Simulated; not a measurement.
# Excited configurations of Bi

Aim: excitation energies and quantum defects of the outer electron of Bi, by total-energy differences.

Method: Dirac Kohn-Sham, PBE, spin-unpolarised, spherical densities, point nucleus; open shells fill j = l - 1/2 first. Code: a radial shooting solver on a logarithmic mesh, Libxc functionals.

### 1 The atom as given

* element: bismuth (Z = 83)
* charge: 0
* electrons: 83
* configuration: [Hg] 6p3

### 2 Ground configuration: [Hg] 6p3

Settings of this run:

```text
Z 83
configuration [Hg] 6p3
relativity Dirac
functional pbe,pbe
spin unpolarised
j_filling energy
nucleus point
c 137.035999084
```

### 3 The ion: [Hg] 6p2

Changes since step 2:

```diff
@@ -1,3 +1,3 @@
 Z 83
-configuration [Hg] 6p3
+configuration [Hg] 6p2
 relativity Dirac
```

### 4 Outer electron in 5f: [Hg] 6p2 5f1

Changes since step 3:

```diff
@@ -1,3 +1,3 @@
 Z 83
-configuration [Hg] 6p2
+configuration [Hg] 6p2 5f1
 relativity Dirac
```

### 5 Outer electron in 6d: [Hg] 6p2 6d1

Changes since step 4:

```diff
@@ -1,3 +1,3 @@
 Z 83
-configuration [Hg] 6p2 5f1
+configuration [Hg] 6p2 6d1
 relativity Dirac
```

### 6 Outer electron in 6f: [Hg] 6p2 6f1

Changes since step 5:

```diff
@@ -1,3 +1,3 @@
 Z 83
-configuration [Hg] 6p2 6d1
+configuration [Hg] 6p2 6f1
 relativity Dirac
```

### 7 Outer electron in 7s: [Hg] 6p2 7s1

Changes since step 6:

```diff
@@ -1,3 +1,3 @@
 Z 83
-configuration [Hg] 6p2 6f1
+configuration [Hg] 6p2 7s1
 relativity Dirac
```

### 8 Outer electron in 7p: [Hg] 6p2 7p1

Changes since step 7:

```diff
@@ -1,3 +1,3 @@
 Z 83
-configuration [Hg] 6p2 7s1
+configuration [Hg] 6p2 7p1
 relativity Dirac
```

### 9 Outer electron in 7d: [Hg] 6p2 7d1

Changes since step 8:

```diff
@@ -1,3 +1,3 @@
 Z 83
-configuration [Hg] 6p2 7p1
+configuration [Hg] 6p2 7d1
 relativity Dirac
```

### 10 Outer electron in 7f: [Hg] 6p2 7f1

Changes since step 9:

```diff
@@ -1,3 +1,3 @@
 Z 83
-configuration [Hg] 6p2 7d1
+configuration [Hg] 6p2 7f1
 relativity Dirac
```

What does the calculation give? Wanted: for each run, outer orbital; excitation; binding; n*; quantum defect; <r>.

As calculated:

| outer orbital | excitation (eV) | binding (eV) | n* | quantum defect | <r> (bohr) |
| --- | --- | --- | --- | --- | --- |
| 5f | 6.004 | 0.915 | 3.855 | 1.145 | 17.17 |
| 6d | 5.131 | 1.789 | 2.758 | 3.242 | 8.765 |
| 6f | 6.284 | 0.636 | 4.627 | 1.373 | 28.98 |
| 7s | 3.680 | 3.240 | 2.049 | 4.951 | 6.717 |
| 7p | 4.699 | 2.221 | 2.475 | 4.525 | 8.839 |
| 7d | 5.787 | 1.133 | 3.466 | 3.534 | 16.66 |
| 7f | 6.459 | 0.461 | 5.434 | 1.566 | 43.37 |

**Reading.** Binding is E(ion) − E, and n* = 1/√(2·binding) in atomic units. The Δ-SCF energy to the ion that was run is 6.919 eV (NIST's first ionisation energy, to the ion's ground state: 7.286 eV, measured). Mean quantum defects: f 1.36, d 3.39, s 4.95, p 4.52. They fall with l, since high-l orbitals stay out of the core. Self-interaction in the functional shifts them, so they are the method's values and not measured ones. Spin polarisation and multiplet splitting are left out, so open shells lie too high by an amount that depends on their filling.

**Sources of the measured values.**

NIST reports: ionisation energy of Bi 7.28552 eV.

Cost: 9 timed runs behind this took 0.2 to 0.35 s of wall time each (median 0.24 s), on one thread (processor not recorded).
